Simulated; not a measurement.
# GaCO (doublet): PBE, BLYP, r2SCAN, PBE0, B3LYP, wB97M-V over vertical spin and charge gaps and displaced geometries, cc-pVDZ

How well do these functionals follow the top wave-function level for GaCO (doublet) over vertical spin and charge gaps and displaced geometries?

Program: an electronic-structure code, Gaussian basis. Level of theory: cc-pVDZ, all electrons in the functionals. These are calculated values, not measurements.

To be run: PBE, BLYP, r2SCAN, PBE0, B3LYP, wB97M-V, at charge 0, doublet; charge 0, quartet; charge 1, singlet; charge 1, triplet; displaced geometry v1; displaced geometry v2 (not every functional at every point).

25 further runs of the same task are left out: 4 for a known fault of the program, 8 that didn't finish, 13 set aside as unsound or not needed. Runs told in other sessions of the task aren't counted.

## (1) The system

The geometry is a PBE0/def2-TZVP stationary point (not a proven minimum). No spin-orbit coupling is included. The filled d shell of Ga may be among the frozen orbitals whatever the setting's name suggests.

3 atoms, charge 0, spin multiplicity 2.

Atoms are counted from 1 here; the program's logs count them from 0.

Bond lengths: Ga1–C2 2.188 Å, C2–O3 1.145 Å. Angles: Ga1–C2–O3 180.0°.

No dispersion term is added; wB97M-V holds VV10 nonlocal correlation. B3LYP takes the VWN-RPA correlation.

The geometry shown and the zero of energy belong to the point charge 0, doublet. The yardstick, UCCSDT(Q), and other wave-function levels (R restricted, U unrestricted, valence and pair active spaces) come from earlier runs.

## (2) PBE, charge 0, doublet

in.yaml reads:

```yaml
crystal:
  periodic: [false, false, false]
  atoms:
    - {symbol: Ga, position_ang: [0.000000, 0.000000, 1.840547]}
    - {symbol: C, position_ang: [0.000000, 0.000000, -0.347787]}
    - {symbol: O, position_ang: [0.000000, 0.000000, -1.492760]}
basis:
  gaussian: {orbitals: cc-pVDZ}
magnetization: {spin_polarized: true, initial_magnetization: 1}
hamiltonian: {xc: {name: PBE}}
output: {orbitals: {seedname: orbitals}}
```

Started as:

```bash
$ dft run in.yaml --threads 1 --pin off --events-out ev --progress --plain --max-ram 2393MiB
```

Log (excerpt; [...] marks lines left out):

```text
Functional definition: PBE
  name "PBE"
  cite "Perdew, Burke & Ernzerhof, Phys. Rev. Lett. 77, 3865 (1996) doi:10.1103/PhysRevLett.77.3865"
  parent pbe
[...]
693 factors; their error is unknown
[...]
mean field -55448.74599948 eV, -2037.7038309711 hartree, gradient 7.4e-5 eV, S^2 0.751874; 1 other end points of the search recorded, 0 dependent functions left out
reference -55448.74602806 eV, -2037.7038320211 hartree; 23, 22 occupied and 32, 33 virtual orbitals, 693 factors
Total energy: -55448.74602806 eV, -2037.7038320211 hartree
```

It took 1.9 s on 1 thread of Intel Xeon Platinum 8259CL at 2.50GHz, shared host.

From the report: ⟨S²⟩ of the determinant 0.752 (pure doublet: 0.75).

## (3) PBE, charge 0, quartet

in.yaml, as its differences from that of step 2:

```diff
@@ -8,3 +8,3 @@
   gaussian: {orbitals: cc-pVDZ}
-magnetization: {spin_polarized: true, initial_magnetization: 1}
+magnetization: {spin_polarized: true, initial_magnetization: 3}
 hamiltonian: {xc: {name: PBE}}
```

The command is unchanged.

Log (excerpt; [...] marks lines left out):

```text
Functional definition: PBE
  name "PBE"
  cite "Perdew, Burke & Ernzerhof, Phys. Rev. Lett. 77, 3865 (1996) doi:10.1103/PhysRevLett.77.3865"
  parent pbe
[...]
693 factors; their error is unknown
[...]
mean field -55445.99027622 eV, -2037.6025600090 hartree, gradient 2.8e-5 eV, S^2 3.751616; 0 other end points of the search recorded, 0 dependent functions left out
reference -55445.99030605 eV, -2037.6025611054 hartree; 24, 21 occupied and 31, 34 virtual orbitals, 693 factors
Total energy: -55445.99030605 eV, -2037.6025611054 hartree
```

It took 1.3 s on 1 thread of Intel Xeon Platinum 8259CL at 2.50GHz, shared host.

From the report: ⟨S²⟩ of the determinant 3.752 (pure quartet: 3.75).

From charge 0, doublet: +265.9 kJ/mol.

## (4) PBE, charge 1, singlet

in.yaml, as its differences from that of step 3:

```diff
@@ -8,3 +8,3 @@
   gaussian: {orbitals: cc-pVDZ}
-magnetization: {spin_polarized: true, initial_magnetization: 3}
+total_charge: 1
 hamiltonian: {xc: {name: PBE}}
```

The command is unchanged.

Log (excerpt; [...] marks lines left out):

```text
Functional definition: PBE
  name "PBE"
  cite "Perdew, Burke & Ernzerhof, Phys. Rev. Lett. 77, 3865 (1996) doi:10.1103/PhysRevLett.77.3865"
  parent pbe
[...]
693 factors; their error is unknown
[...]
mean field -55442.16340353 eV, -2037.4619250315 hartree, gradient 1.5e-5 eV, S^2 0.000000; 2 other end points of the search recorded, 0 dependent functions left out
reference -55442.16343033 eV, -2037.4619260164 hartree; 22, 22 occupied and 33, 33 virtual orbitals, 693 factors
Total energy: -55442.16343033 eV, -2037.4619260164 hartree
```

It took 1.4 s on 1 thread of Intel Xeon Platinum 8259CL at 2.50GHz, shared host.

From charge 0, doublet: +635.1 kJ/mol.

## (5) PBE, charge 1, triplet

in.yaml, as its differences from that of step 4:

```diff
@@ -9,2 +9,3 @@
 total_charge: 1
+magnetization: {spin_polarized: true, initial_magnetization: 2}
 hamiltonian: {xc: {name: PBE}}
```

Same command.

Log (excerpt; [...] marks lines left out):

```text
Functional definition: PBE
  name "PBE"
  cite "Perdew, Burke & Ernzerhof, Phys. Rev. Lett. 77, 3865 (1996) doi:10.1103/PhysRevLett.77.3865"
  parent pbe
[...]
693 factors; their error is unknown
[...]
mean field -55438.84002992 eV, -2037.3397933042 hartree, gradient 1.7e-5 eV, S^2 2.002025; 3 other end points of the search recorded, 0 dependent functions left out
reference -55438.84006286 eV, -2037.3397945146 hartree; 23, 21 occupied and 32, 34 virtual orbitals, 693 factors
Total energy: -55438.84006286 eV, -2037.3397945146 hartree
```

It took 3.5 s on 1 thread of Intel Xeon Platinum 8259CL at 2.50GHz, shared host.

From the report: ⟨S²⟩ of the determinant 2.002 (pure triplet: 2.00).

From charge 0, doublet: +955.8 kJ/mol.

## (6) PBE, displaced geometry v1

in.yaml reads:

```yaml
crystal:
  periodic: [false, false, false]
  atoms:
    - {symbol: Ga, position_ang: [-0.015433, -0.009008, 1.862187]}
    - {symbol: C, position_ang: [-0.016266, -0.025151, -0.337300]}
    - {symbol: O, position_ang: [0.031698, 0.034159, -1.524887]}
basis:
  gaussian: {orbitals: cc-pVDZ}
magnetization: {spin_polarized: true, initial_magnetization: 1}
hamiltonian: {xc: {name: PBE}}
output: {orbitals: {seedname: orbitals}}
```

Same command.

Log (excerpt; [...] marks lines left out):

```text
Functional definition: PBE
  name "PBE"
  cite "Perdew, Burke & Ernzerhof, Phys. Rev. Lett. 77, 3865 (1996) doi:10.1103/PhysRevLett.77.3865"
  parent pbe
[...]
693 factors; their error is unknown
[...]
mean field -55448.75669407 eV, -2037.7042239898 hartree, gradient 1.9e-6 eV, S^2 0.751857; 4 other end points of the search recorded, 0 dependent functions left out
reference -55448.75672265 eV, -2037.7042250400 hartree; 23, 22 occupied and 32, 33 virtual orbitals, 693 factors
Total energy: -55448.75672265 eV, -2037.7042250400 hartree
```

Wall time 15 s (1 thread of Intel Xeon Platinum 8259CL at 2.50GHz, shared host).

From the report: ⟨S²⟩ of the determinant 0.752 (pure doublet: 0.75).

From charge 0, doublet: -1.0 kJ/mol.

## (7) PBE, displaced geometry v2

in.yaml reads:

```yaml
crystal:
  periodic: [false, false, false]
  atoms:
    - {symbol: Ga, position_ang: [0.084376, 0.005225, 1.835545]}
    - {symbol: C, position_ang: [-0.080498, 0.013599, -0.341196]}
    - {symbol: O, position_ang: [-0.003878, -0.018825, -1.494349]}
basis:
  gaussian: {orbitals: cc-pVDZ}
magnetization: {spin_polarized: true, initial_magnetization: 1}
hamiltonian: {xc: {name: PBE}}
output: {orbitals: {seedname: orbitals}}
```

Same command.

Log (excerpt; [...] marks lines left out):

```text
Functional definition: PBE
  name "PBE"
  cite "Perdew, Burke & Ernzerhof, Phys. Rev. Lett. 77, 3865 (1996) doi:10.1103/PhysRevLett.77.3865"
  parent pbe
[...]
693 factors; their error is unknown
[...]
mean field -55448.76494677 eV, -2037.7045272710 hartree, gradient 2.0e-6 eV, S^2 0.751861; 4 other end points of the search recorded, 0 dependent functions left out
reference -55448.76497543 eV, -2037.7045283242 hartree; 23, 22 occupied and 32, 33 virtual orbitals, 693 factors
Total energy: -55448.76497543 eV, -2037.7045283242 hartree
```

Run time: 7.5 s. Hardware: 1 thread of Intel Xeon Platinum 8259CL at 2.50GHz, shared host.

From the report: ⟨S²⟩ of the determinant 0.752 (pure doublet: 0.75).

From charge 0, doublet: -1.8 kJ/mol.

## (8) BLYP, charge 0, doublet

in.yaml reads:

```yaml
crystal:
  periodic: [false, false, false]
  atoms:
    - {symbol: Ga, position_ang: [0.000000, 0.000000, 1.840547]}
    - {symbol: C, position_ang: [0.000000, 0.000000, -0.347787]}
    - {symbol: O, position_ang: [0.000000, 0.000000, -1.492760]}
basis:
  gaussian: {orbitals: cc-pVDZ}
magnetization: {spin_polarized: true, initial_magnetization: 1}
hamiltonian: {xc: {name: BLYP}}
```

Same command.

Log (excerpt; [...] marks lines left out):

```text
Functional definition: BLYP
  name "BLYP"
  cite "Becke, Phys. Rev. A 38, 3098 (1988) doi:10.1103/PhysRevA.38.3098"
  cite "Lee, Yang & Parr, Phys. Rev. B 37, 785 (1988) doi:10.1103/PhysRevB.37.785"
[...]
693 factors; their error is unknown
[...]
mean field -55461.72225002 eV, -2038.1806993827 hartree, gradient 1.8e-5 eV, S^2 0.751291; 1 other end points of the search recorded, 0 dependent functions left out
reference -55461.72248365 eV, -2038.1807079685 hartree; 23, 22 occupied and 32, 33 virtual orbitals, 693 factors
Total energy: -55461.72248365 eV, -2038.1807079685 hartree
```

It took 1.8 s on 1 thread of Intel Xeon Platinum 8259CL at 2.50GHz, shared host.

From the report: ⟨S²⟩ of the determinant 0.751 (pure doublet: 0.75).

## (9) BLYP, displaced geometry v1

in.yaml reads:

```yaml
crystal:
  periodic: [false, false, false]
  atoms:
    - {symbol: Ga, position_ang: [-0.015433, -0.009008, 1.862187]}
    - {symbol: C, position_ang: [-0.016266, -0.025151, -0.337300]}
    - {symbol: O, position_ang: [0.031698, 0.034159, -1.524887]}
basis:
  gaussian: {orbitals: cc-pVDZ}
magnetization: {spin_polarized: true, initial_magnetization: 1}
hamiltonian: {xc: {name: BLYP}}
```

The command is unchanged.

Log (excerpt; [...] marks lines left out):

```text
Functional definition: BLYP
  name "BLYP"
  cite "Becke, Phys. Rev. A 38, 3098 (1988) doi:10.1103/PhysRevA.38.3098"
  cite "Lee, Yang & Parr, Phys. Rev. B 37, 785 (1988) doi:10.1103/PhysRevB.37.785"
[...]
693 factors; their error is unknown
[...]
mean field -55461.74399977 eV, -2038.1814986712 hartree, gradient 1.2e-6 eV, S^2 0.751319; 4 other end points of the search recorded, 0 dependent functions left out
reference -55461.74423415 eV, -2038.1815072845 hartree; 23, 22 occupied and 32, 33 virtual orbitals, 693 factors
Total energy: -55461.74423415 eV, -2038.1815072845 hartree
```

Run time: 14 s. Hardware: 1 thread of Intel Xeon Platinum 8259CL at 2.50GHz, shared host.

From the report: ⟨S²⟩ of the determinant 0.751 (pure doublet: 0.75).

From charge 0, doublet: -2.1 kJ/mol.

## (10) r2SCAN, charge 0, doublet

in.yaml reads:

```yaml
crystal:
  periodic: [false, false, false]
  atoms:
    - {symbol: Ga, position_ang: [0.000000, 0.000000, 1.840547]}
    - {symbol: C, position_ang: [0.000000, 0.000000, -0.347787]}
    - {symbol: O, position_ang: [0.000000, 0.000000, -1.492760]}
basis:
  gaussian: {orbitals: cc-pVDZ}
magnetization: {spin_polarized: true, initial_magnetization: 1}
hamiltonian: {xc: {name: r2SCAN}}
output: {forces: true}
```

The command is unchanged.

Log:

```text
Functional definition: r2SCAN
  name "r2SCAN"
  cite "Furness, Kaplan, Ning, Perdew & Sun, J. Phys. Chem. Lett. 11, 8208 (2020) doi:10.1021/acs.jpclett.0c02405"
  cite "Furness, Kaplan, Ning, Perdew & Sun, J. Phys. Chem. Lett. 11, 9248 (2020) doi:10.1021/acs.jpclett.0c03077"
  parent r2scan
  parameter k0 = 0.174
  parameter k1 = 0.065
  parameter a1 = 4.9479
  exchange = r2scan_x(k0 = k0, k1 = k1, a1 = a1)
  correlation = r2scan_c
693 factors; their error is unknown
mean field evaluation 1: about -55454.6345 eV, gradient 2.5e1 eV
mean field evaluation 2: about -55437.3988 eV, gradient 6.5e1 eV
mean field evaluation 4: about -55457.6273 eV, gradient 7.2e0 eV
mean field evaluation 8: about -55457.9039 eV, gradient 9.0e-2 eV
mean field evaluation 16: about -55457.9040 eV, gradient 6.5e-5 eV
mean field -55457.90396349 eV, -2038.0403799407 hartree, gradient 6.4e-5 eV, S^2 0.754712; 1 other end points of the search recorded, 0 dependent functions left out
the calculation of the forces begins
reference -55457.90397389 eV, -2038.0403803231 hartree; 23, 22 occupied and 32, 33 virtual orbitals, 693 factors
Total energy: -55457.90397389 eV, -2038.0403803231 hartree
Atom 0 at     0.000000     0.000000     1.840547 Å, force     0.000000    -0.000000     0.099021 eV/Å
Atom 1 at     0.000000     0.000000    -0.347787 Å, force    -0.000000     0.000000     1.339582 eV/Å
Atom 2 at     0.000000     0.000000    -1.492760 Å, force     0.000000    -0.000000    -1.438603 eV/Å
Dipole moment:    -0.000000     0.000000     0.015371 e Å
```

Wall time 4.8 s (1 thread of Intel Xeon Platinum 8259CL at 2.50GHz, shared host).

From the report: ⟨S²⟩ of the determinant 0.755 (pure doublet: 0.75).

## (11) r2SCAN, charge 0, quartet

in.yaml, as its differences from that of step 10:

```diff
@@ -8,4 +8,3 @@
   gaussian: {orbitals: cc-pVDZ}
-magnetization: {spin_polarized: true, initial_magnetization: 1}
+magnetization: {spin_polarized: true, initial_magnetization: 3}
 hamiltonian: {xc: {name: r2SCAN}}
-output: {forces: true}
```

Launched as before.

Log (excerpt; [...] marks lines left out):

```text
Functional definition: r2SCAN
  name "r2SCAN"
  cite "Furness, Kaplan, Ning, Perdew & Sun, J. Phys. Chem. Lett. 11, 8208 (2020) doi:10.1021/acs.jpclett.0c02405"
  cite "Furness, Kaplan, Ning, Perdew & Sun, J. Phys. Chem. Lett. 11, 9248 (2020) doi:10.1021/acs.jpclett.0c03077"
  parent r2scan
[...]
693 factors; their error is unknown
[...]
mean field -55455.42133553 eV, -2037.9491450462 hartree, gradient 4.3e-5 eV, S^2 3.753265; 0 other end points of the search recorded, 0 dependent functions left out
reference -55455.42134621 eV, -2037.9491454384 hartree; 24, 21 occupied and 31, 34 virtual orbitals, 693 factors
Total energy: -55455.42134621 eV, -2037.9491454384 hartree
```

Run time: 2.9 s. Hardware: 1 thread of Intel Xeon Platinum 8259CL at 2.50GHz, shared host.

From the report: ⟨S²⟩ of the determinant 3.753 (pure quartet: 3.75).

From charge 0, doublet: +239.5 kJ/mol.

## (12) r2SCAN, charge 1, singlet

in.yaml, as its differences from that of step 11:

```diff
@@ -8,3 +8,3 @@
   gaussian: {orbitals: cc-pVDZ}
-magnetization: {spin_polarized: true, initial_magnetization: 3}
+total_charge: 1
 hamiltonian: {xc: {name: r2SCAN}}
```

Launched as before.

Log (excerpt; [...] marks lines left out):

```text
Functional definition: r2SCAN
  name "r2SCAN"
  cite "Furness, Kaplan, Ning, Perdew & Sun, J. Phys. Chem. Lett. 11, 8208 (2020) doi:10.1021/acs.jpclett.0c02405"
  cite "Furness, Kaplan, Ning, Perdew & Sun, J. Phys. Chem. Lett. 11, 9248 (2020) doi:10.1021/acs.jpclett.0c03077"
  parent r2scan
[...]
693 factors; their error is unknown
[...]
mean field -55451.14410330 eV, -2037.7919596608 hartree, gradient 7.1e-5 eV, S^2 0.000000; 2 other end points of the search recorded, 0 dependent functions left out
reference -55451.14411093 eV, -2037.7919599412 hartree; 22, 22 occupied and 33, 33 virtual orbitals, 693 factors
Total energy: -55451.14411093 eV, -2037.7919599412 hartree
```

Run time: 3 s. Hardware: 1 thread of Intel Xeon Platinum 8259CL at 2.50GHz, shared host.

From charge 0, doublet: +652.2 kJ/mol.

## (13) r2SCAN, charge 1, triplet

in.yaml, as its differences from that of step 12:

```diff
@@ -9,2 +9,3 @@
 total_charge: 1
+magnetization: {spin_polarized: true, initial_magnetization: 2}
 hamiltonian: {xc: {name: r2SCAN}}
```

The command is unchanged.

Log (excerpt; [...] marks lines left out):

```text
Functional definition: r2SCAN
  name "r2SCAN"
  cite "Furness, Kaplan, Ning, Perdew & Sun, J. Phys. Chem. Lett. 11, 8208 (2020) doi:10.1021/acs.jpclett.0c02405"
  cite "Furness, Kaplan, Ning, Perdew & Sun, J. Phys. Chem. Lett. 11, 9248 (2020) doi:10.1021/acs.jpclett.0c03077"
  parent r2scan
[...]
693 factors; their error is unknown
[...]
mean field -55448.08751488 eV, -2037.6796321084 hartree, gradient 8.5e-5 eV, S^2 2.003972; 6 other end points of the search recorded, 0 dependent functions left out
reference -55448.08752658 eV, -2037.6796325382 hartree; 23, 21 occupied and 32, 34 virtual orbitals, 693 factors
Total energy: -55448.08752658 eV, -2037.6796325382 hartree
```

Wall time 9.5 s (1 thread of Intel Xeon Platinum 8259CL at 2.50GHz, shared host).

From the report: ⟨S²⟩ of the determinant 2.004 (pure triplet: 2.00).

From charge 0, doublet: +947.1 kJ/mol.

## (14) r2SCAN, displaced geometry v1

in.yaml reads:

```yaml
crystal:
  periodic: [false, false, false]
  atoms:
    - {symbol: Ga, position_ang: [-0.015433, -0.009008, 1.862187]}
    - {symbol: C, position_ang: [-0.016266, -0.025151, -0.337300]}
    - {symbol: O, position_ang: [0.031698, 0.034159, -1.524887]}
basis:
  gaussian: {orbitals: cc-pVDZ}
magnetization: {spin_polarized: true, initial_magnetization: 1}
hamiltonian: {xc: {name: r2SCAN}}
output: {forces: true}
```

Same command.

Log:

```text
Functional definition: r2SCAN
  name "r2SCAN"
  cite "Furness, Kaplan, Ning, Perdew & Sun, J. Phys. Chem. Lett. 11, 8208 (2020) doi:10.1021/acs.jpclett.0c02405"
  cite "Furness, Kaplan, Ning, Perdew & Sun, J. Phys. Chem. Lett. 11, 9248 (2020) doi:10.1021/acs.jpclett.0c03077"
  parent r2scan
  parameter k0 = 0.174
  parameter k1 = 0.065
  parameter a1 = 4.9479
  exchange = r2scan_x(k0 = k0, k1 = k1, a1 = a1)
  correlation = r2scan_c
693 factors; their error is unknown
mean field evaluation 1: about -55454.6918 eV, gradient 2.5e1 eV
mean field evaluation 2: about -55429.4116 eV, gradient 7.5e1 eV
mean field evaluation 4: about -55457.3695 eV, gradient 9.8e0 eV
mean field evaluation 8: about -55457.8661 eV, gradient 1.2e-1 eV
mean field evaluation 16: about -55457.8662 eV, gradient 1.3e-4 eV
mean field evaluation 32: about -55457.8663 eV, gradient 2.5e-2 eV
mean field evaluation 64: about -55457.7888 eV, gradient 2.8e0 eV
mean field -55457.86721017 eV, -2038.0390292813 hartree, gradient 9.3e-11 eV, S^2 0.754632; 4 other end points of the search recorded, 0 dependent functions left out
the calculation of the forces begins
reference -55457.86722056 eV, -2038.0390296632 hartree; 23, 22 occupied and 32, 33 virtual orbitals, 693 factors
Total energy: -55457.86722056 eV, -2038.0390296632 hartree
Atom 0 at    -0.015433    -0.009008     1.862187 Å, force    -0.001355    -0.002416    -0.075275 eV/Å
Atom 1 at    -0.016266    -0.025151    -0.337300 Å, force     0.118246     0.147372    -2.758143 eV/Å
Atom 2 at     0.031698     0.034159    -1.524887 Å, force    -0.116891    -0.144956     2.833418 eV/Å
Dipole moment:    -0.007376    -0.009461     0.132762 e Å
```

Wall time 47 s (1 thread of Intel Xeon Platinum 8259CL at 2.50GHz, shared host).

From the report: ⟨S²⟩ of the determinant 0.755 (pure doublet: 0.75).

From charge 0, doublet: +3.5 kJ/mol.

## (15) r2SCAN, displaced geometry v2

in.yaml reads:

```yaml
crystal:
  periodic: [false, false, false]
  atoms:
    - {symbol: Ga, position_ang: [0.084376, 0.005225, 1.835545]}
    - {symbol: C, position_ang: [-0.080498, 0.013599, -0.341196]}
    - {symbol: O, position_ang: [-0.003878, -0.018825, -1.494349]}
basis:
  gaussian: {orbitals: cc-pVDZ}
magnetization: {spin_polarized: true, initial_magnetization: 1}
hamiltonian: {xc: {name: r2SCAN}}
```

Launched as before.

Log (excerpt; [...] marks lines left out):

```text
Functional definition: r2SCAN
  name "r2SCAN"
  cite "Furness, Kaplan, Ning, Perdew & Sun, J. Phys. Chem. Lett. 11, 8208 (2020) doi:10.1021/acs.jpclett.0c02405"
  cite "Furness, Kaplan, Ning, Perdew & Sun, J. Phys. Chem. Lett. 11, 9248 (2020) doi:10.1021/acs.jpclett.0c03077"
  parent r2scan
[...]
693 factors; their error is unknown
[...]
mean field -55457.91225270 eV, -2038.0406845637 hartree, gradient 6.8e-6 eV, S^2 0.754681; 4 other end points of the search recorded, 0 dependent functions left out
reference -55457.91226315 eV, -2038.0406849475 hartree; 23, 22 occupied and 32, 33 virtual orbitals, 693 factors
Total energy: -55457.91226315 eV, -2038.0406849475 hartree
```

Run time: 19 s. Hardware: 1 thread of Intel Xeon Platinum 8259CL at 2.50GHz, shared host.

From the report: ⟨S²⟩ of the determinant 0.755 (pure doublet: 0.75).

From charge 0, doublet: -0.8 kJ/mol.

(Part 1 of 3 ends here.)
